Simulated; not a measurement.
# MoS₂: a line through an energy map

One line of a two-coordinate grid on MoS2 (P-6m2, No. 187; 3 atoms in the cell): shift of S2 along [0 0 1] is varied, at c/a of the conventional cell at fixed volume = 5.158.

Method: DFT LDA+D3(BJ), scalar-relativistic, plane waves, PAW.

16 further runs of the same task are left out: 16 set aside as unsound or not needed.

## Step 1: Starting point

It takes space group P-6m2 (No. 187, hexagonal). Conventional cell: a = 3.091 Å, b = 3.091 Å, c = 17.328 Å, α = 90.00°, β = 90.00°, γ = 120.00°. Around Mo (site symmetry -6m2) lie 6 S at 2.37 Å. Around S (site symmetry 3m) lie 3 Mo at 2.37 Å.

Structure file:

```
CELL_PARAMETERS angstrom
3.09057 0.00000 0.00000
-1.54528 2.67651 0.00000
0.00000 0.00000 17.32780
ATOMIC_POSITIONS crystal
Mo 0.00000 0.00000 0.00000
S 0.33333 0.66667 0.08992
S 0.33333 0.66667 0.91008
```

It goes back to an entry of the Materials Project, which need not be the stable form.

This cell was relaxed beforehand with the same method: volume 47.78 Å³/atom, gap on the mesh 1.93 eV.

## Step 2: Plan of the line

Atoms count from 1 in the order of the input.

The energy is mapped over a free internal coordinate and the cell.

First coordinate, shift of S2 along [0 0 1], its symmetry partners moved as symmetry demands (measured in the relaxed cell): 7 values from −0.250 Å. Second coordinate, c/a of the conventional cell at fixed volume: 7 values from 5.158 to 6.055.

Nothing else is relaxed (all other coordinates fixed). Energies count from the relaxed crystal. Points are written as (first, second).

## Step 3: Grid point (−0.250 Å, 5.158)

File input.yaml:

```yaml
crystal:
  lattice:
    - [3.1776783372, 0.0, 0.0]
    - [-1.5888391686, 2.751950165, 0.0]
    - [0.0, 0.0, 16.3907826309]
  atoms:
    - { symbol: Mo, position: [0.0, 0.0, 0.0] }
    - { symbol: S, position: [0.3333333333, 0.6666666667, 0.0754900609] }
    - { symbol: S, position: [0.3333333333, 0.6666666667, 0.9245099391] }
basis:
  ecutwfc: 420
kpoints:
  mp_grid: { grid: [12, 12, 2] }
hamiltonian:
  xc: lda
  pseudopotentials: { kind: paw, paw: { folder: soft_1 } }
  dispersion: d3bj
scf:
  occupations: { method: gaussian, width: 0.05 }
output:
  forces: true
  stress: true
  eigenvalues: true
```

Run with:

```bash
> dft run input.yaml --threads 1 --pin off --max-ram 2048MiB --backend cpu --events-out ev --progress --plain --runs-dir out
```

The program printed, shortened:

```text
Warning: <dir> the record states the generating functional pbe (its physics header spells it `PBE`), which answers neither for hamiltonian.xc's functional nor for the lda family's — results may be inconsistent (PPs are generated against a specific XC)
[...]
Warning: the engine holds no damping parameters fitted to this dispersion correction and functional, so the run takes those fitted to pbe (hamiltonian.dispersion, under Limitations)
Warning: RAYON_NUM_THREADS=1 ignored (pool sized by the plan → 1); use --threads N
[...]
Pseudopotentials: kind: paw
Pseudopotential: Mo, paw, valence charge 14, recommended cutoff 420 eV (normal), <dir>
Pseudopotential: S, paw, valence charge 6, recommended cutoff 420 eV (normal), <dir>
Functional definition: SPW92
[...]
Crystal: 3 atoms, lattice volume = 143.334 Å³
Basis set: ecut = 420 eV, 2827 PW (Γ)
Bands: 17, of which v1, the nominal top of the filled ones, is band 13 counted from 1 (12 counted from 0)
Symmetry: 12 space group operations
Space group: P-6m2 (ITA 187), of the structure as read, at distance tolerance 5.2e-5 Å
k-points: 38 of 288 (time reversal used)
[...]
SCF iter   1: F=—  HF=-6584.907123 eV  |F-HF|=—  |Δ(HF+E_count)|=         —  Δρ=5.04e-2  dr2=4.57e0  ethr=3.10e-3  ⟨swp⟩=10.8  Hψ=5410  notcnv=0
[...]
SCF iter   8: F=-6583.634702 eV  HF=-6583.634702 eV  |F-HF|=1.53e-8  |Δ(HF+E_count)|=   3.89e-7  Δρ=2.42e-6  dr2=8.18e-9  ethr=3.85e-10  ⟨swp⟩=10.0  Hψ=3922  notcnv=0
[...]
SCF converged after 8 iterations
Free energy (F): -6583.634702 eV
[...]
E sigma→0 (E₀):  -6583.634237 eV
Entropy (-TS):   -0.000930 eV (-0.310 meV/atom)
Fermi energy:    0.404829 eV
[...]
--- Forces (eV/Å), atoms counted from 1 ---
  atom   1  Mo     0.00000000    -0.00000000     0.00000000
  atom   2  S      0.00000000    -0.00000000     7.50761787
  atom   3  S      0.00000000    -0.00000000    -7.50761787
[...]
--- Stress (GPa, compression-positive) ---
        9.030278       0.000000       0.000000
       -0.000000       9.030278       0.000000
        0.000000       0.000000      20.753381
  P = ⅓ Tr σ = 12.9380 GPa (129.380 kbar)
--- Band table (eV; the first three rows and the last of 38) ---
  k-point 0: bands = ["-60.9319", "-35.2110", "-35.1723", "-35.1723", "-15.9102", "-12.6789", "-7.0649", "-5.2822", "-5.2822", "-3.2328", "-3.2328", "-0.7707", "1.0778", "2.5559", "2.5559", "3.9387", "3.9387"]
[...]
```

It took 15 s on 1 thread of Arm Neoverse N1, shared host; peak memory 0.35 GiB.

On the map this point reads 721 meV/atom.

## Step 4: Point (−0.167 Å, 5.158)

Edit input.yaml of step 3 so:

```diff
@@ -7,4 +7,4 @@
     - { symbol: Mo, position: [0.0, 0.0, 0.0] }
-    - { symbol: S, position: [0.3333333333, 0.6666666667, 0.0754900609] }
-    - { symbol: S, position: [0.3333333333, 0.6666666667, 0.9245099391] }
+    - { symbol: S, position: [0.3333333333, 0.6666666667, 0.0802973644] }
+    - { symbol: S, position: [0.3333333333, 0.6666666667, 0.9197026356] }
 basis:
```

Run with:

```bash
> dft run input.yaml --threads 1 --pin off --max-ram 2048MiB --backend cpu --events-out ev --progress --plain --runs-dir out
```

The program printed, shortened:

```text
Warning: <dir> the record states the generating functional pbe (its physics header spells it `PBE`), which answers neither for hamiltonian.xc's functional nor for the lda family's — results may be inconsistent (PPs are generated against a specific XC)
[...]
Warning: the engine holds no damping parameters fitted to this dispersion correction and functional, so the run takes those fitted to pbe (hamiltonian.dispersion, under Limitations)
Warning: RAYON_NUM_THREADS=1 ignored (pool sized by the plan → 1); use --threads N
[...]
[... 4 set-up lines as earlier in the session ...]
[...]
Crystal: 3 atoms, lattice volume = 143.334 Å³
Basis set: ecut = 420 eV, 2827 PW (Γ)
Bands: 17, of which v1, the nominal top of the filled ones, is band 13 counted from 1 (12 counted from 0)
[... 2 set-up lines as earlier in the session ...]
k-points: 38 of 288 (time reversal used)
[...]
SCF iter   1: F=—  HF=-6585.994112 eV  |F-HF|=—  |Δ(HF+E_count)|=         —  Δρ=5.13e-2  dr2=4.95e0  ethr=3.10e-3  ⟨swp⟩=10.9  Hψ=5393  notcnv=0
[...]
SCF iter   9: F=-6584.654174 eV  HF=-6584.654174 eV  |F-HF|=2.41e-8  |Δ(HF+E_count)|=   5.80e-8  Δρ=4.45e-6  dr2=3.24e-8  ethr=3.85e-10  ⟨swp⟩=9.1  Hψ=3787  notcnv=0
[...]
SCF converged after 9 iterations
Free energy (F): -6584.654174 eV
[...]
E sigma→0 (E₀):  -6584.653804 eV
Entropy (-TS):   -0.000740 eV (-0.247 meV/atom)
Fermi energy:    0.585429 eV
[...]
--- Forces (eV/Å), atoms counted from 1 ---
  atom   1  Mo     0.00000000    -0.00000000     0.00000000
  atom   2  S     -0.00000000    -0.00000000     5.44269383
  atom   3  S     -0.00000000    -0.00000000    -5.44269383
[...]
--- Stress (GPa, compression-positive) ---
        4.332056      -0.000000       0.000000
        0.000000       4.332056       0.000000
        0.000000       0.000000      16.000374
  P = ⅓ Tr σ = 8.2215 GPa (82.215 kbar)
--- Band table (eV; the first three rows and the last of 38) ---
  k-point 0: bands = ["-60.9913", "-35.2545", "-35.1507", "-35.1507", "-15.4230", "-12.8186", "-6.7658", "-4.6506", "-4.6506", "-2.9162", "-2.9162", "-1.1911", "0.6908", "2.5276", "2.5276", "3.5917", "3.5917"]
[...]
```

Run time: 16 s. Hardware: 1 thread of Arm Neoverse N1, shared host; peak memory 0.35 GiB.

That is 381 meV/atom from the zero.

## Step 5: Grid point (−0.083 Å, 5.158)

Edit input.yaml of step 4 so:

```diff
@@ -7,4 +7,4 @@
     - { symbol: Mo, position: [0.0, 0.0, 0.0] }
-    - { symbol: S, position: [0.3333333333, 0.6666666667, 0.0802973644] }
-    - { symbol: S, position: [0.3333333333, 0.6666666667, 0.9197026356] }
+    - { symbol: S, position: [0.3333333333, 0.6666666667, 0.085110439] }
+    - { symbol: S, position: [0.3333333333, 0.6666666667, 0.914889561] }
 basis:
@@ -23 +23,5 @@
   eigenvalues: true
+  write_density: true
+  write_potential: true
+  elf: true
+  volumetric_format: npy
```

Run with:

```bash
> dft run input.yaml --threads 1 --pin off --max-ram 2048MiB --backend cpu --events-out ev --progress --plain --runs-dir out
```

The program printed, shortened:

```text
Warning: <dir> the record states the generating functional pbe (its physics header spells it `PBE`), which answers neither for hamiltonian.xc's functional nor for the lda family's — results may be inconsistent (PPs are generated against a specific XC)
[...]
Warning: the engine holds no damping parameters fitted to this dispersion correction and functional, so the run takes those fitted to pbe (hamiltonian.dispersion, under Limitations)
Warning: RAYON_NUM_THREADS=1 ignored (pool sized by the plan → 1); use --threads N
[...]
[... 4 set-up lines as earlier in the session ...]
[...]
Crystal: 3 atoms, lattice volume = 143.334 Å³
Basis set: ecut = 420 eV, 2827 PW (Γ)
Bands: 17, of which v1, the nominal top of the filled ones, is band 13 counted from 1 (12 counted from 0)
[... 2 set-up lines as earlier in the session ...]
k-points: 38 of 288 (time reversal used)
[...]
SCF iter   1: F=—  HF=-6586.721837 eV  |F-HF|=—  |Δ(HF+E_count)|=         —  Δρ=5.20e-2  dr2=5.29e0  ethr=3.10e-3  ⟨swp⟩=11.1  Hψ=5391  notcnv=0
[...]
SCF iter   8: F=-6585.328328 eV  HF=-6585.328328 eV  |F-HF|=4.17e-9  |Δ(HF+E_count)|=   2.58e-7  Δρ=3.19e-6  dr2=1.47e-8  ethr=3.85e-10  ⟨swp⟩=13.5  Hψ=6466  notcnv=0
[...]
WARN: The output density's exchange-correlation potential varies sharply where the density is thin. Do not read a vacuum level from v_tot or v_xc, or from such a field of the output density. On a cell that repeats whose density bears no net charge and no dipole along the vacuum's axis use [...]
SCF converged after 8 iterations
Free energy (F): -6585.328328 eV
[...]
E sigma→0 (E₀):  -6585.328328 eV
Fermi energy:    0.566928 eV
[...]
--- Forces (eV/Å), atoms counted from 1 ---
  atom   1  Mo     0.00000000    -0.00000000     0.00000000
  atom   2  S      0.00000000    -0.00000000     3.16689001
  atom   3  S      0.00000000    -0.00000000    -3.16689001
[...]
--- Stress (GPa, compression-positive) ---
        1.012710      -0.000000       0.000000
       -0.000000       1.012710       0.000000
        0.000000       0.000000       9.862169
  P = ⅓ Tr σ = 3.9625 GPa (39.625 kbar)
--- Band table (eV; the first three rows and the last of 38) ---
  k-point 0: bands = ["-60.9314", "-35.1831", "-35.0200", "-35.0200", "-14.9494", "-12.8625", "-6.4116", "-3.9700", "-3.9700", "-2.4982", "-2.4982", "-1.4838", "0.3891", "2.5743", "2.5743", "3.3435", "3.3435"]
[...]
```

Wall time 22 s (1 thread of Arm Neoverse N1, shared host); peak memory 0.36 GiB.

Density in a lattice plane of the grid's cell (edges 3.18 and 16.39 Å, at 0.667 of the third edge), which holds S.

Ten even steps from ' ' (0.00 e/Å³) to '@' (1.12 e/Å³):
```
==%%@@@@==::
--@@**@@--..
  ::--::    
            
            
            
            
            
            
            
            
            
            
            
            
            
  ::--::    
--@@**@@--..
==%%@@@@==::
++--::::==%%
```
Columns run along the first of these edges and rows up along the second, over one cell in 6 and 20 even steps from the bottom left corner. Atoms in the plane (fractional): S at (0.33, 0.09), S at (0.33, 0.91).

ELF in the same plane.

Ten even steps from ' ' (0.00) to '@' (0.94):
```
==%%**%%==..
####..##**..
==@@@@@@==  
  ++**++    
    ..      
            
            
            
            
            
            
            
            
            
    ..      
  ++**++    
==@@@@@@==  
####..##**..
==%%**%%==..
::::::::::==
```
Columns run along the first of these edges and rows up along the second, over one cell in 6 and 20 even steps from the bottom left corner. Atoms in the plane (fractional): S at (0.33, 0.09), S at (0.33, 0.91).

Both are smooth fields of the valence electrons: close to the nuclei they are not physical.

The highest ELF values outside the cores: 0.95 beside S, off the lines to its neighbours, 1.0 Å from S; 0.86 on the S–Mo line, 0.8 Å from S.

Energy on the map's scale: 156 meV/atom.

[end of part 1 of 2]
